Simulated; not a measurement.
# Y2InNi2: one candidate structure, part 2 of 3

Where does Y2InNi2 go from the start given, structure listed in a database for this formula (P4/mbm, No. 127)?

DFT PBE, scalar-relativistic, plane waves, PAW. The steps go on from the part before.

**3. The relaxation**

input.yaml

```yaml
crystal:
  lattice:
    - [7.3376822, 0.0, 0.0]
    - [0.0, 7.3376822, 0.0]
    - [0.0, 0.0, 3.65064423]
  atoms:
    - { symbol: "Y", position: [0.17715046, 0.67715046, 0.5] }
    - { symbol: "Y", position: [0.82284954, 0.32284954, 0.5] }
    - { symbol: "Y", position: [0.32284954, 0.17715046, 0.5] }
    - { symbol: "Y", position: [0.67715046, 0.82284954, 0.5] }
    - { symbol: In, position: [0.5, 0.5, 0.0] }
    - { symbol: In, position: [0.0, 0.0, 0.0] }
    - { symbol: Ni, position: [0.6170343, 0.1170343, 0.0] }
    - { symbol: Ni, position: [0.3829657, 0.8829657, 0.0] }
    - { symbol: Ni, position: [0.8829657, 0.6170343, 0.0] }
    - { symbol: Ni, position: [0.1170343, 0.3829657, 0.0] }
basis:
  ecutwfc: 420
kpoints:
  mp_grid: { grid: [6, 6, 10] }
hamiltonian:
  xc: pbe
scf:
  occupations: { method: gaussian, width: 0.1 }
output:
  forces: true
  stress: true
  eigenvalues: true
relax:
  adjacent_minimum: "off"
  f_tol: 0.01
  max_steps: 80
  cell: { stress_tol: 0.05 }
```

Launch:

```
dft run input.yaml --threads 1 --pin off --max-ram 2560MiB --backend cpu --events-out ev --progress --plain --runs-dir out
```

Log:

```text
Warning: RAYON_NUM_THREADS=1 ignored (pool sized by the plan → 1); use --threads N
Engine: dft, aarch64-unknown-linux-gnu
Pseudopotentials: kind: paw
Pseudopotential: Y, paw, valence charge 11, recommended cutoff 420 eV (normal), Y.paw
Pseudopotential: In, paw, valence charge 13, recommended cutoff 420 eV (normal), In.paw
Pseudopotential: Ni, paw, valence charge 18, recommended cutoff 420 eV (normal), Ni.paw
Functional definition: PBE
  parameter kappa = 0.804
  parameter beta = 0.06672455060314922
  exchange = pbe_x(kappa = kappa, mu = beta*pi^2/3)
  correlation = pbe_c(beta = beta)
Crystal: 10 atoms, lattice volume = 196.556 Å³
Basis set: ecut = 420 eV, 3845 PW (Γ), exchange–correlation on 100×100×50 points (8 copies of the dense FFT grid, shifted against one another)
Bands: 86, of which v1, the nominal top of the filled ones, is band 71 counted from 1 (70 counted from 0)
Symmetry: 16 space group operations
Space group: P4/mbm (ITA 127), of the structure as read, at distance tolerance 5.8e-5 Å
k-points: 60 of 360
Non-local potential: Y, projectors of the file, l = 0: 3, l = 1: 2, l = 2: 2, l = 3: 1
Non-local potential: In, projectors of the file, l = 0: 2, l = 1: 2, l = 2: 2, l = 3: 2
Non-local potential: Ni, projectors of the file, l = 0: 3, l = 1: 2, l = 2: 3, l = 3: 1
PAW form: soft (Blöchl's): semilocal exchange-correlation on the pseudo side does not see the compensation charge
PAW one-centre angular grid: Y, 590 points (default); XC on 64 Gauss nodes
PAW one-centre angular grid: In, 590 points (default); XC on 64 Gauss nodes
PAW one-centre angular grid: Ni, 590 points (default); XC on 64 Gauss nodes
Initial density: superposition of atomic densities (neutral atoms: chi_scale 0, normalization atom), corrected by the library's trained network
Initial wavefunctions: pseudopotential atomic-orbital guess
Functional: x = pbe(κ = 0.804, μ = 0.2195149727645171), c = pbe(β = 0.06672455060314922)
SCF iter   1: F=—  HF=-49954.372291 eV  |F-HF|=—  |Δ(HF+E_count)|=         —  Δρ=3.96e-3  dr2=3.35e-2  ethr=1.77e-3  ⟨swp⟩=5.8  Hψ=18732  notcnv=0  defer=15
preconditioner: auto → Kerker (q_TF=auto, 2.584 Å⁻¹)  [metal: Δε(μ)=0.021 eV  Ē_g=11.405 eV  σ=0.100 eV  W_gap=0.12  n_scr=70 (ndim 8)  ℏωp=26.7 eV  f_vac=0.000  D(μ)=6.94/eV (n_scr^D=50)]
SCF iter   2: F=—  HF=-49954.371094 eV  |F-HF|=—  |Δ(HF+E_count)|=   1.20e-3  Δρ=1.98e-3  dr2=1.03e-2  ethr=2.36e-5  ⟨swp⟩=2.1  Hψ=8703  notcnv=0  defer=19
SCF iter   3: F=—  HF=-49954.370125 eV  |F-HF|=—  |Δ(HF+E_count)|=   9.69e-4  Δρ=2.95e-4  dr2=4.53e-4  ethr=7.25e-6  ⟨swp⟩=1.5  Hψ=5125  notcnv=0  defer=19
SCF iter   4: F=—  HF=-49954.370054 eV  |F-HF|=—  |Δ(HF+E_count)|=   7.13e-5  Δρ=1.03e-4  dr2=4.02e-5  ethr=3.19e-7  ⟨swp⟩=2.0  Hψ=7737  notcnv=0  defer=19
SCF iter   5: F=—  HF=-49954.369952 eV  |F-HF|=—  |Δ(HF+E_count)|=   1.02e-4  Δρ=2.26e-5  dr2=1.59e-6  ethr=2.83e-8  ⟨swp⟩=2.0  Hψ=6645  notcnv=0  defer=19
SCF iter   6: F=—  HF=-49954.369952 eV  |F-HF|=—  |Δ(HF+E_count)|=   6.14e-8  Δρ=2.18e-5  dr2=6.67e-7  ethr=1.12e-9  ⟨swp⟩=2.0  Hψ=8361  notcnv=0  defer=19
SCF iter   7: F=—  HF=-49954.369952 eV  |F-HF|=—  |Δ(HF+E_count)|=   7.74e-8  Δρ=8.39e-6  dr2=1.18e-7  ethr=4.70e-10  ⟨swp⟩=2.0  Hψ=6808  notcnv=0  defer=19
SCF iter   8: F=-49954.369952 eV  HF=-49954.369952 eV  |F-HF|=5.70e-9  |Δ(HF+E_count)|=   6.67e-9  Δρ=1.95e-6  dr2=9.25e-9  ethr=7.04e-11  ⟨swp⟩=8.4  Hψ=19304  notcnv=0
SCF 1 converged in 8 iterations: F = -49954.369952 eV  dr2 = 9.25e-9
relax step   1: F+E_penalty+E_count = -49954.36995151 eV  Δ(F+E_penalty+E_count) = +0.000e0 eV  max|allowed force component| = 8.512e-2 eV/Å  Δτ_max = 0.0000 Å  P = +2.591 GPa  Ω = 196.556 Å³  (8 SCF iters, dr2 threshold 1.00e-7 eV, accepted)
Crystal: 10 atoms, lattice volume = 207.449 Å³
Basis set: ecut = 420 eV, 4085 PW (Γ), exchange–correlation on 100×100×50 points (8 copies of the dense FFT grid, shifted against one another)
Initial density: handed on by an earlier stage of this run
Initial wavefunctions: those handed on with the density
iter 1 solved again at ethr=4.20e-5 eV; its pass at ethr=3.10e-3 eV (dr2=5.96e-2 eV) is discarded
SCF iter   1: F=—  HF=-49954.394967 eV  |F-HF|=—  |Δ(HF+E_count)|=         —  Δρ=5.05e-3  dr2=6.42e-2  ethr=4.20e-5  ⟨swp⟩=1.8  Hψ=24204  notcnv=0
preconditioner: auto → Kerker (q_TF=auto, 2.561 Å⁻¹)  [metal: Δε(μ)=0.004 eV  Ē_g=11.310 eV  σ=0.100 eV  W_gap=0.02  n_scr=70 (ndim 8)  ℏωp=26.0 eV  f_vac=0.000  D(μ)=6.97/eV (n_scr^D=50)]
SCF iter   2: F=—  HF=-49954.385845 eV  |F-HF|=—  |Δ(HF+E_count)|=   9.12e-3  Δρ=1.80e-3  dr2=1.94e-2  ethr=4.20e-5  ⟨swp⟩=1.1  Hψ=5165  notcnv=0
SCF iter   3: F=—  HF=-49954.381235 eV  |F-HF|=—  |Δ(HF+E_count)|=   4.61e-3  Δρ=6.76e-4  dr2=3.07e-3  ethr=1.37e-5  ⟨swp⟩=2.0  Hψ=6817  notcnv=0
SCF iter   4: F=—  HF=-49954.380364 eV  |F-HF|=—  |Δ(HF+E_count)|=   8.71e-4  Δρ=5.28e-4  dr2=6.09e-4  ethr=2.17e-6  ⟨swp⟩=2.0  Hψ=8377  notcnv=0
SCF iter   5: F=—  HF=-49954.380220 eV  |F-HF|=—  |Δ(HF+E_count)|=   1.45e-4  Δρ=5.16e-5  dr2=4.50e-6  ethr=4.29e-7  ⟨swp⟩=1.4  Hψ=5908  notcnv=0
SCF iter   6: F=-49954.380219 eV  HF=-49954.380219 eV  |F-HF|=3.93e-7  |Δ(HF+E_count)|=   7.72e-7  Δρ=1.89e-5  dr2=9.34e-7  ethr=7.04e-10  ⟨swp⟩=8.1  Hψ=23491  notcnv=0
SCF 2 converged in 6 iterations: F = -49954.380219 eV  dr2 = 9.34e-7
relax step   2: F+E_penalty+E_count = -49954.38021871 eV  Δ(F+E_penalty+E_count) = -1.027e-2 eV  max|allowed force component| = 3.252e-2 eV/Å  Δτ_max = 0.0111 Å  P = -1.938 GPa  Ω = 207.449 Å³  energy of the carried Pulay correction = -1.564e-3 eV  (6 SCF iters, dr2 threshold 1.00e-6 eV, accepted)
Crystal: 10 atoms, lattice volume = 202.485 Å³
Basis set: ecut = 420 eV, 3989 PW (Γ), exchange–correlation on 100×100×50 points (8 copies of the dense FFT grid, shifted against one another)
iter 1 solved again at ethr=7.58e-6 eV; its pass at ethr=3.10e-3 eV (dr2=1.08e-2 eV) is discarded
SCF iter   1: F=—  HF=-49954.418660 eV  |F-HF|=—  |Δ(HF+E_count)|=         —  Δρ=1.89e-3  dr2=1.11e-2  ethr=7.58e-6  ⟨swp⟩=1.9  Hψ=24778  notcnv=0
preconditioner: auto → Kerker (q_TF=auto, 2.572 Å⁻¹)  [metal: Δε(μ)=0.013 eV  Ē_g=11.310 eV  σ=0.100 eV  W_gap=0.07  n_scr=70 (ndim 8)  ℏωp=26.4 eV  f_vac=0.000  D(μ)=6.76/eV (n_scr^D=50)]
SCF iter   2: F=—  HF=-49954.416964 eV  |F-HF|=—  |Δ(HF+E_count)|=   1.70e-3  Δρ=8.33e-4  dr2=4.30e-3  ethr=7.58e-6  ⟨swp⟩=1.1  Hψ=5166  notcnv=0
SCF iter   3: F=—  HF=-49954.415922 eV  |F-HF|=—  |Δ(HF+E_count)|=   1.04e-3  Δρ=2.78e-4  dr2=5.12e-4  ethr=3.03e-6  ⟨swp⟩=2.0  Hψ=6849  notcnv=0
SCF iter   4: F=—  HF=-49954.415669 eV  |F-HF|=—  |Δ(HF+E_count)|=   2.53e-4  Δρ=1.91e-4  dr2=7.21e-5  ethr=3.60e-7  ⟨swp⟩=2.0  Hψ=7162  notcnv=0
iter 5 did not close the SCF: its close was put off for the readings that it lacked (scf_convergence_deferred on its scf_iter line)
SCF iter   5: F=-49954.415663 eV  HF=-49954.415664 eV  |F-HF|=3.17e-7  |Δ(HF+E_count)|=   5.17e-6  Δρ=2.10e-5  dr2=7.23e-7  ethr=5.08e-8  ⟨swp⟩=1.8  Hψ=6417  notcnv=0
SCF iter   6: F=-49954.415664 eV  HF=-49954.415664 eV  |F-HF|=6.06e-8  |Δ(HF+E_count)|=   1.37e-8  Δρ=9.62e-6  dr2=2.01e-7  ethr=5.09e-10  ⟨swp⟩=4.2  Hψ=21164  notcnv=0
SCF 3 converged in 6 iterations: F = -49954.415664 eV  dr2 = 2.01e-7
relax step   3: F+E_penalty+E_count = -49954.41566359 eV  Δ(F+E_penalty+E_count) = -3.544e-2 eV  max|allowed force component| = 3.990e-2 eV/Å  Δτ_max = 0.0083 Å  P = -0.054 GPa  Ω = 202.485 Å³  energy of the carried Pulay correction = -8.616e-4 eV  (6 SCF iters, dr2 threshold 1.00e-6 eV, accepted)
[... 11 lines left out ...]
relax step   4: F+E_penalty+E_count = -49954.41669036 eV  Δ(F+E_penalty+E_count) = -1.027e-3 eV  max|allowed force component| = 3.159e-2 eV/Å  Δτ_max = 0.0038 Å  P = +0.064 GPa  Ω = 202.153 Å³  energy of the carried Pulay correction = -8.141e-4 eV  (6 SCF iters, dr2 threshold 9.95e-8 eV, accepted)
[... 10 lines left out ...]
relax step   5: F+E_penalty+E_count = -49954.41753686 eV  Δ(F+E_penalty+E_count) = -8.465e-4 eV  max|allowed force component| = 4.191e-3 eV/Å  Δτ_max = 0.0078 Å  P = +0.000 GPa  Ω = 202.201 Å³  energy of the carried Pulay correction = -8.209e-4 eV  (6 SCF iters, dr2 threshold 6.24e-8 eV, accepted)
Initial wavefunctions: pseudopotential atomic-orbital guess (no wavefunctions were taken with the density)
iter 1 solved again at ethr=4.75e-7 eV; its pass at ethr=3.10e-3 eV (dr2=6.75e-4 eV) is discarded
SCF iter   1: F=—  HF=-49954.417517 eV  |F-HF|=—  |Δ(HF+E_count)|=         —  Δρ=3.27e-4  dr2=4.87e-6  ethr=4.75e-7  ⟨swp⟩=3.0  Hψ=30457  notcnv=0
preconditioner: auto → Kerker (q_TF=auto, 2.572 Å⁻¹)  [metal: Δε(μ)=0.007 eV  Ē_g=11.331 eV  σ=0.100 eV  W_gap=0.04  n_scr=70 (ndim 8)  ℏωp=26.4 eV  f_vac=0.000  D(μ)=6.69/eV (n_scr^D=50)]
SCF iter   2: F=—  HF=-49954.418066 eV  |F-HF|=—  |Δ(HF+E_count)|=   5.49e-4  Δρ=1.66e-4  dr2=1.26e-6  ethr=3.43e-9  ⟨swp⟩=2.1  Hψ=8263  notcnv=0
SCF iter   3: F=—  HF=-49954.418302 eV  |F-HF|=—  |Δ(HF+E_count)|=   2.36e-4  Δρ=4.53e-6  dr2=3.57e-9  ethr=8.90e-10  ⟨swp⟩=1.3  Hψ=5714  notcnv=0
SCF iter   4: F=—  HF=-49954.418302 eV  |F-HF|=—  |Δ(HF+E_count)|=   1.57e-7  Δρ=1.19e-6  dr2=2.70e-9  ethr=2.52e-12  ⟨swp⟩=2.1  Hψ=8758  notcnv=0
SCF iter   5: F=—  HF=-49954.418302 eV  |F-HF|=—  |Δ(HF+E_count)|=  2.18e-10  Δρ=3.34e-7  dr2=1.54e-10  ethr=1.90e-12  ⟨swp⟩=2.0  Hψ=5715  notcnv=0
SCF iter   6: F=-49954.418302 eV  HF=-49954.418302 eV  |F-HF|=2.18e-11  |Δ(HF+E_count)|=  7.28e-12  Δρ=9.52e-8  dr2=2.63e-11  ethr=1.00e-12  ⟨swp⟩=4.3  Hψ=18746  notcnv=0
SCF 6 converged in 6 iterations: F = -49954.418302 eV  dr2 = 2.63e-11
relax step   6: F+E_penalty+E_count = -49954.41830216 eV  Δ(F+E_penalty+E_count) = -7.653e-4 eV  max|allowed force component| = 4.182e-3 eV/Å  Δτ_max = 0.0000 Å  P = -0.002 GPa  Ω = 202.201 Å³  stress off target by 5.34e-3 GPa  SCF on the basis re-selected at this cell (its energy is not comparable with the rows above)  (6 SCF iters)
basis re-selected at this cell: Δ(F+E_penalty+E_count) = -7.653e-4 eV, ΔP = -0.003 GPa vs the last step (what re-selecting the basis moved, of the pressure what is left beyond the Pulay correction that the steps carried, after the strain that the cell walked since its last selection, with what the two solves' SCF thresholds leave and, on support functions, any second-order correction that the steps lacked; it is no measure of the basis error at this ecutwfc). This SCF's stress stands 5.34e-3 GPa from its target on what of the cell is left free (relax.cell.stress_tol is 5.00e-2 GPa) and its largest allowed force component is 4.18e-3 eV/Å (relax.f_tol is 1.00e-2 eV/Å): within both
SCF converged after 6 iterations
Free energy (F): -49954.418302 eV
Harris-Foulkes:  -49954.418302 eV  (|F-HF|=2.18e-11)
Internal energy: -49954.384843 eV  (E = F + TS)
E sigma→0 (E₀):  -49954.401572 eV
Entropy (-TS):   -0.033459 eV (-3.346 meV/atom)
Fermi energy:    12.699093 eV
--- Per-component energies (eV) ---
  E_band       = -1806.902336
  E_kinetic    = 2851.733124
  E_local      = -22811.861250  (includes V_loc(G=0)·N_el)
  E_nonlocal   = 3488.673252
  E_hartree    = 9526.471735
  E_xc         = -1465.986024
  E_vxc        = -1435.988757  (∫ρ·V_xc dr)
  E_paw        = -26146.156123  (= ΣΔE_a)
  E_vpaw       = -2952.404052  (= ΣTr[D̂ρ^β])
  E_aug_tail   = 0.002152  (compensation charges beyond the density's cutoff)
  E_ewald      = -15397.261708
  E_smearing   = -0.033459  (= −TS)
  E_closure    = 0.000000  (closes the sum)
  Σ components = -49954.418302   (vs F -49954.418302, Δ=0.00e0)
--- Forces (eV/Å), atoms counted from 1 ---
  atom   1  Y      0.00257019     0.00257019     0.00000000
  atom   2  Y     -0.00257019    -0.00257019     0.00000000
  atom   3  Y     -0.00257019     0.00257019     0.00000000
  atom   4  Y      0.00257019    -0.00257019     0.00000000
  atom   5  In     0.00000000     0.00000000     0.00000000
  atom   6  In    -0.00000000     0.00000000     0.00000000
  atom   7  Ni     0.00418176     0.00418176     0.00000000
  atom   8  Ni    -0.00418176    -0.00418176     0.00000000
  atom   9  Ni    -0.00418176     0.00418176     0.00000000
  atom  10  Ni     0.00418176    -0.00418176     0.00000000
  max |Σ_I F_I| component: 4.77e-17 eV/Å
--- Stress (GPa, compression-positive) ---
       -0.001019       0.000000       0.000000
        0.000000      -0.001019       0.000000
        0.000000       0.000000      -0.005337
  P = ⅓ Tr σ = -0.0025 GPa (-0.025 kbar)
--- Band table (eV; the first three rows and the last of 60) ---
  k-point 0: bands = ["-90.0297", "-90.0297", "-90.0237", "-90.0237", "-50.5181", "-50.5181", "-50.5123", "-50.5123", "-50.4528", "-50.4527", "-50.3911", "-50.3911", "-50.3806", "-50.3806", "-50.3747", "-50.3747", "-29.5260", "-29.5089", "-29.5089", "-29.5076", "-9.7059", "-9.7009", "-9.6642", "-9.6642", "-9.5449", "-9.5391", "-9.4628", "-9.4628", "-9.4303", "-9.4106", "-9.4106", "-9.4073", "-1.4662", "-1.4583", "-1.3750", "-1.3750", "-1.3676", "-1.3641", "-1.3641", "-1.3483", "-1.3464", "-1.3384", "5.1551", "6.8261", "8.7383", "8.7383", "8.9961", "9.3738", "10.0906", "10.3486", "10.3486", "10.4678", "10.4762", "10.5119", "10.5119", "10.7061", "10.9867", "11.0192", "11.0865", "11.0865", "11.1006", "11.1006", "11.3439", "11.5804", "11.5804", "11.6556", "11.7140", "11.9932", "12.2725", "12.2725", "12.4941", "13.6356", "14.1278", "14.1544", "14.3596", "14.3596", "14.6674", "15.0649", "15.1980", "15.1980", "15.4810", "15.4810", "16.5630", "16.8516", "16.8554", "17.1945"]
  k-point 1: bands = ["-90.0297", "-90.0297", "-90.0237", "-90.0237", "-50.5182", "-50.5181", "-50.5123", "-50.5123", "-50.4528", "-50.4527", "-50.3911", "-50.3911", "-50.3806", "-50.3806", "-50.3747", "-50.3747", "-29.5242", "-29.5073", "-29.5073", "-29.5060", "-9.7007", "-9.6972", "-9.6611", "-9.6611", "-9.5420", "-9.5370", "-9.4604", "-9.4604", "-9.4594", "-9.4365", "-9.4365", "-9.4333", "-1.4509", "-1.4437", "-1.3783", "-1.3783", "-1.3711", "-1.3711", "-1.3649", "-1.3481", "-1.3460", "-1.3396", "5.2908", "6.8795", "8.8583", "8.8583", "9.0931", "9.3813", "10.1281", "10.4029", "10.4029", "10.4920", "10.5094", "10.5351", "10.5351", "10.7531", "10.9082", "11.0062", "11.0526", "11.0526", "11.1499", "11.1499", "11.2577", "11.5694", "11.5694", "11.6835", "11.7106", "11.9943", "12.2250", "12.2250", "12.6206", "13.7444", "13.9214", "14.1025", "14.3556", "14.3556", "14.5407", "14.7709", "14.9994", "14.9994", "15.7517", "15.7517", "15.8732", "16.2289", "16.5885", "16.8731"]
  k-point 2: bands = ["-90.0297", "-90.0297", "-90.0237", "-90.0237", "-50.5184", "-50.5184", "-50.5125", "-50.5125", "-50.4527", "-50.4527", "-50.3911", "-50.3911", "-50.3806", "-50.3806", "-50.3747", "-50.3747", "-29.5194", "-29.5030", "-29.5030", "-29.5017", "-9.6873", "-9.6872", "-9.6529", "-9.6529", "-9.5351", "-9.5344", "-9.5309", "-9.5039", "-9.5039", "-9.5006", "-9.4542", "-9.4542", "-1.4109", "-1.4054", "-1.3898", "-1.3898", "-1.3867", "-1.3867", "-1.3579", "-1.3477", "-1.3476", "-1.3402", "5.6855", "7.0347", "9.1727", "9.1727", "9.3602", "9.3725", "10.2049", "10.4293", "10.4293", "10.5381", "10.5579", "10.7134", "10.7134", "10.7656", "10.9331", "10.9637", "11.0271", "11.0271", "11.0976", "11.2301", "11.2301", "11.5461", "11.5461", "11.6769", "11.6966", "11.9969", "12.1230", "12.1230", "13.0165", "13.1247", "13.5987", "13.9434", "14.0320", "14.1886", "14.1886", "14.8462", "14.9365", "14.9365", "15.0531", "15.7866", "16.0907", "16.1637", "16.1637", "16.3334"]
  k-point 59: bands = ["-90.0297", "-90.0297", "-90.0237", "-90.0237", "-50.5190", "-50.5190", "-50.5131", "-50.5131", "-50.4526", "-50.4526", "-50.3911", "-50.3911", "-50.3805", "-50.3805", "-50.3746", "-50.3746", "-29.4988", "-29.4988", "-29.4917", "-29.4917", "-9.6952", "-9.6952", "-9.6796", "-9.6796", "-9.6135", "-9.6135", "-9.5904", "-9.5904", "-9.5847", "-9.5847", "-9.4541", "-9.4541", "-1.4347", "-1.4347", "-1.4110", "-1.4110", "-1.3509", "-1.3509", "-1.3401", "-1.3401", "-1.3047", "-1.3047", "7.5448", "7.5448", "9.0948", "9.0948", "9.8899", "9.8899", "10.2340", "10.2340", "10.8341", "10.8341", "10.8481", "10.8481", "10.8800", "10.8800", "11.0224", "11.0224", "11.3439", "11.3439", "11.4696", "11.4696", "11.5314", "11.5314", "11.7013", "11.7013", "11.7801", "11.7801", "11.7919", "11.7919", "12.4603", "12.4603", "12.8150", "12.8150", "13.0742", "13.0742", "13.1249", "13.1249", "15.2247", "15.2247", "15.6523", "15.6523", "15.8978", "15.8978", "16.8987", "16.8987"]
--- Relaxed structure (5 steps of the walk, 5 accepted, 1 SCFs on fresh bases) ---
  F+E_penalty+E_count = -49954.41830216 eV   max|allowed force component| = 4.182e-3 eV/Å   (the final SCF, on the basis selected at the relaxed cell)
  cell:  # Å, volume = 202.2007 Å³
    - [7.429869257605486, -2.9774172716107183e-33, 0.0]
    - [-2.9774172716107183e-33, 7.429869257605486, 0.0]
    - [0.0, 0.0, 3.662859932214127]
  atoms:
    - { symbol: Y, position: [0.17653749913724875, 0.6765374991372489, 0.5] }
    - { symbol: Y, position: [0.8234625008627511, 0.32346250086275125, 0.5] }
    - { symbol: Y, position: [0.32346250086275125, 0.17653749913724875, 0.5] }
    - { symbol: Y, position: [0.6765374991372489, 0.8234625008627511, 0.5] }
    - { symbol: In, position: [0.5, 0.5, 0.0] }
    - { symbol: In, position: [-6.5013575525746e-20, 1.7730975143385168e-20, 0.0] }
    - { symbol: Ni, position: [0.6178291622292499, 0.1178291622292499, 0.0] }
    - { symbol: Ni, position: [0.38217083777075017, 0.8821708377707501, 0.0] }
    - { symbol: Ni, position: [0.8821708377707501, 0.6178291622292499, 0.0] }
    - { symbol: Ni, position: [0.1178291622292499, 0.38217083777075017, 0.0] }
```

Run time: 13 min. Hardware: 1 thread of Arm Neoverse N1, shared host; peak memory 0.96 GiB.

Step by step:

| step | energy from step 1 (eV/cell) | largest force component (eV/Å) | pressure (GPa) | volume (Å³) |
| --- | --- | --- | --- | --- |
| 1 | 0.0000 | 0.0851 | 2.59 | 196.56 |
| 2 | -0.0103 | 0.0325 | -1.94 | 207.45 |
| 3 | -0.0457 | 0.0399 | -0.05 | 202.48 |
| 4 | -0.0467 | 0.0316 | 0.06 | 202.15 |
| 5 | -0.0476 | 0.0042 | 0.00 | 202.20 |
| 6 | -0.0483 | 0.0042 | 0.00 | 202.20 |

Step 1 is the start. Step 6 repeats the geometry before it on a plane-wave basis chosen anew for that cell, so its energy need not be comparable with the rows above.

|  | before | after | change |
| --- | --- | --- | --- |
| a (Å) | 7.338 | 7.430 | +1.3 % |
| b (Å) | 7.338 | 7.430 | +1.3 % |
| c (Å) | 3.651 | 3.663 | +0.3 % |
| volume (Å³/atom) | 19.66 | 20.22 | +2.9 % |
| shortest distance (Å) | 2.429 | 2.476 | +1.9 % |
| space group (0.01 Å) | P4/mbm | P4/mbm | same |

The run keeps the 16 symmetry operations of the start, so it could not have lowered the symmetry.

[end of part 2 of 3]
